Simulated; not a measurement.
# ClFH₂NNbO: inputs that go wrong

4 inputs were typed for ClFH₂NNbO. Each is run as it stands; the log then has to tell whether the result can be used.

The runs use an electronic-structure code, Gaussian basis; the settings change from run to run.

### Step 1. The geometry

The geometry comes from an earlier relaxation with PBE0-D4 in a triple-zeta def2 set; it is a stationary point, not always the lowest conformer. Nb takes a core potential in def2 sets; no spin-orbit term is included.

SMILES `[NH2][Nb](=[O])([F])[Cl]`, 7 atoms, charge 0, spin multiplicity 1.

Atoms are counted from 1 here; the program's logs count them from 0.

Bond lengths: N1–Nb2 1.944 Å, N1–H6 1.012 Å, N1–H7 1.010 Å, Nb2–O3 1.684 Å, Nb2–F4 1.872 Å, Nb2–Cl5 2.306 Å. Angles: Nb2–N1–H6 124.2°, Nb2–N1–H7 124.9°, H6–N1–H7 110.9°, N1–Nb2–O3 103.9°, N1–Nb2–F4 110.5°, N1–Nb2–Cl5 109.9°, O3–Nb2–F4 110.7°, O3–Nb2–Cl5 110.6°, F4–Nb2–Cl5 110.9°.

Coordinates:

```mol
ClFH2NNbO
  3D, bonds by distance, orders not assigned

  7  6  0  0  0  0  0  0  0  0999 V2000
   -0.6810    0.8122    0.5588 N   0  0
    0.4372   -0.5538   -0.2560 Nb  0  0
    1.8701   -0.4831    0.6257 O   0  0
   -0.3599   -2.2397   -0.0897 F   0  0
    0.8200   -0.0381   -2.4706 Cl  0  0
   -1.6262    1.0227    0.2658 H   0  0
   -0.3989    1.4119    1.3205 H   0  0
  1  2  8  0
  2  3  8  0
  2  4  8  0
  2  5  8  0
  1  6  8  0
  1  7  8  0
M  END
```

### Step 2. Input 1

File in.yaml:

```yaml
crystal:
  periodic: [false, false, false]
  atoms:
    - {symbol: N, position_ang: [-0.681023, 0.812169, 0.558829]}
    - {symbol: Nb, position_ang: [0.437210, -0.553847, -0.256047]}
    - {symbol: O, position_ang: [1.870057, -0.483130, 0.625675]}
    - {symbol: F, position_ang: [-0.359882, -2.239676, -0.089657]}
    - {symbol: Cl, position_ang: [0.819967, -0.038138, -2.470647]}
    - {symbol: H, position_ang: [-1.626155, 1.022693, 0.265771]}
    - {symbol: H, position_ang: [-0.398875, 1.411928, 1.320474]}
basis:
  gaussian: {orbitals: cc-pVTZ-DK, fitting: {mean_field: cc-pVTZ-jkfit}}
total_charge: -1
magnetization: {spin_polarized: true, initial_magnetization: 1}
hamiltonian: {xc: {name: HF}}
output: {forces: true}
```

On the command line:

```
dft run in.yaml --threads 4 --pin off --events-out ev --progress --plain --max-ram 10444MiB
```

The program printed:

```text
Functional definition: HF
  name "HF"
  cite "Fock, Z. Phys. 61, 126 (1930) doi:10.1007/BF01340294"
  parent pbe
  exchange = exact_x
  correlation = 0
Error: <dir> the basis set cc-pVTZ-JKFIT has no functions for Nb
```

Run time: 0.1 s. Hardware: 4 threads of Arm Neoverse V1, shared host.

Diagnosis: The program refused the input. The fitting set named has no entry for an element of this molecule. Cure: leave the fitting key out, or name a set that covers all elements and suits the basis. The input also asks for charge -1 and multiplicity 2, not those of the species named; set them back first.

### Step 3. Input 2

File in.yaml:

```yaml
crystal:
  periodic: [false, false, false]
  atoms:
    - {symbol: N, position_ang: [-0.681023, 0.812169, 0.558829]}
    - {symbol: Nb, position_ang: [0.437210, -0.553847, -0.256047]}
    - {symbol: O, position_ang: [1.870057, -0.483130, 0.625675]}
    - {symbol: F, position_ang: [-0.359882, -2.239676, -0.089657]}
    - {symbol: Cl, position_ang: [0.819967, -0.038138, -2.470647]}
    - {symbol: H, position_ang: [-1.626155, 1.022693, 0.265771]}
    - {symbol: H, position_ang: [-0.398875, 1.411928, 1.320474]}
basis:
  gaussian: {orbitals: def2-SVPD}
hamiltonian: {xc: {name: wB97X-D}}
```

Same command.

The program printed:

```text
Error: YAML parse error: error: line 13 column 19: hamiltonian.xc: no functional is named "wB97X-D"; the names, which are not case-sensitive, are SVWN5, SPW92, PBE, PBE0, PBEsol, revPBE, revPBE0, RPBE, rPW86-PBE, HSE06, wPBEh, LC-wPBE, HISS, HF, BLYP, B3LYP, B3LYP5, BHLYP, CAM-B3LYP, r2SCAN, r2SCANh, r2SCAN0, r2SCAN50, B97, wB97, wB97X, wB97X-V, B97M-V, wB97M-V, B2PLYP, B2GP-PLYP, PBE0-DH, PBE-QIDH
  --> <input>:13:19
   |
11 | basis:
12 |   gaussian: {orbitals: def2-SVPD}
13 | hamiltonian: {xc: {name: wB97X-D}}
   |                   ^ hamiltonian.xc: no functional is named "wB97X-D"; the names, which are not case-sensitive, are SVWN5, SPW92, PBE, PBE0, PBEsol, revPBE, revPBE0, RPBE, rPW86-PBE, HSE06, wPBEh, LC-wPBE, HISS, HF, BLYP, B3LYP, B3LYP5, BHLYP, CAM-B3LYP, r2SCAN, r2SCANh, r2SCAN0, r2SCAN50, B97, wB97, wB97X, wB97X-V, B97M-V, wB97M-V, B2PLYP, B2GP-PLYP, PBE0-DH, PBE-QIDH
```

It took 0.05 s on 4 threads of Arm Neoverse V1, shared host.

What is wrong: The program refused the input. The method's name isn't one that the program takes here. To mend it, name a functional that the program knows.

### Step 4. Input 3

File in.yaml:

```yaml
crystal:
  periodic: [true, true, true]
  atoms:
    - {symbol: N, position_ang: [-0.681023, 0.812169, 0.558829]}
    - {symbol: Nb, position_ang: [0.437210, -0.553847, -0.256047]}
    - {symbol: O, position_ang: [1.870057, -0.483130, 0.625675]}
    - {symbol: F, position_ang: [-0.359882, -2.239676, -0.089657]}
    - {symbol: Cl, position_ang: [0.819967, -0.038138, -2.470647]}
    - {symbol: H, position_ang: [-1.626155, 1.022693, 0.265771]}
    - {symbol: H, position_ang: [-0.398875, 1.411928, 1.320474]}
basis:
  gaussian: {orbitals: def2-TZVPD}
total_charge: 1
magnetization: {spin_polarized: true, initial_magnetization: 1}
hamiltonian: {xc: {name: LC-wPBE}}
output: {forces: true}
```

Same command.

The program printed:

```text
Error: YAML parse error: error: line 2 column 3: crystal: missing field `lattice` (a structure is typed as `lattice` and `atoms`, a molecule's as `atoms` in Å alone, or read from a run's directory, `checkpoint`)
 --> <input>:2:3
  |
1 | crystal:
2 |   periodic: [true, true, true]
  |   ^ crystal: missing field `lattice` (a structure is typed as `lattice` and `atoms`, a molecule's as `atoms` in Å alone, or read from a run's directory, `checkpoint`)
3 |   atoms:
4 |     - {symbol: N, position_ang: [-0.681023, 0.812169, 0.558829]}
  |
```

It took 0.05 s on 4 threads of Arm Neoverse V1, shared host.

What is wrong: The program refused the input. The molecule is marked periodic without a cell. It also asks for charge 1 and multiplicity 2, another species or state than the molecule above. Cure: set periodic to false, or give a lattice, and set charge and spin to those of the species named.

### Step 5. Input 4

File in.yaml:

```yaml
crystal:
  periodic: [true, true, true]
  atoms:
    - {symbol: N, position_ang: [-0.681023, 0.812169, 0.558829]}
    - {symbol: Nb, position_ang: [0.437210, -0.553847, -0.256047]}
    - {symbol: O, position_ang: [1.870057, -0.483130, 0.625675]}
    - {symbol: F, position_ang: [-0.359882, -2.239676, -0.089657]}
    - {symbol: Cl, position_ang: [0.819967, -0.038138, -2.470647]}
    - {symbol: H, position_ang: [-1.626155, 1.022693, 0.265771]}
    - {symbol: H, position_ang: [-0.398875, 1.411928, 1.320474]}
basis:
  gaussian: {orbitals: STO-3G}
hamiltonian: {xc: {name: B97}}
accuracy: high
```

Same command.

The program printed:

```text
Error: YAML parse error: error: line 2 column 3: crystal: missing field `lattice` (a structure is typed as `lattice` and `atoms`, a molecule's as `atoms` in Å alone, or read from a run's directory, `checkpoint`)
 --> <input>:2:3
  |
1 | crystal:
2 |   periodic: [true, true, true]
  |   ^ crystal: missing field `lattice` (a structure is typed as `lattice` and `atoms`, a molecule's as `atoms` in Å alone, or read from a run's directory, `checkpoint`)
3 |   atoms:
4 |     - {symbol: N, position_ang: [-0.681023, 0.812169, 0.558829]}
  |
```

It took 0.05 s on 4 threads of Arm Neoverse V1, shared host.

What is wrong: Refused before any calculation. The molecule is marked periodic without a cell. Cure: set periodic to false, or give a lattice.

### Step 6. Summary

```csv
input,level,ended,cause,time
1,HF/cc-pVTZ-DK,refused,the fitting set named has no entry for an element of this molecule,0.1 s
2,wB97X-D/def2-SVPD,refused,the method's name isn't one that the program takes here,0.05 s
3,LC-wPBE/def2-TZVPD,refused,the molecule is marked periodic without a cell,0.05 s
4,B97/STO-3G,refused,the molecule is marked periodic without a cell,0.05 s
```

In words: 4 refused. A refusal costs next to no computing time.
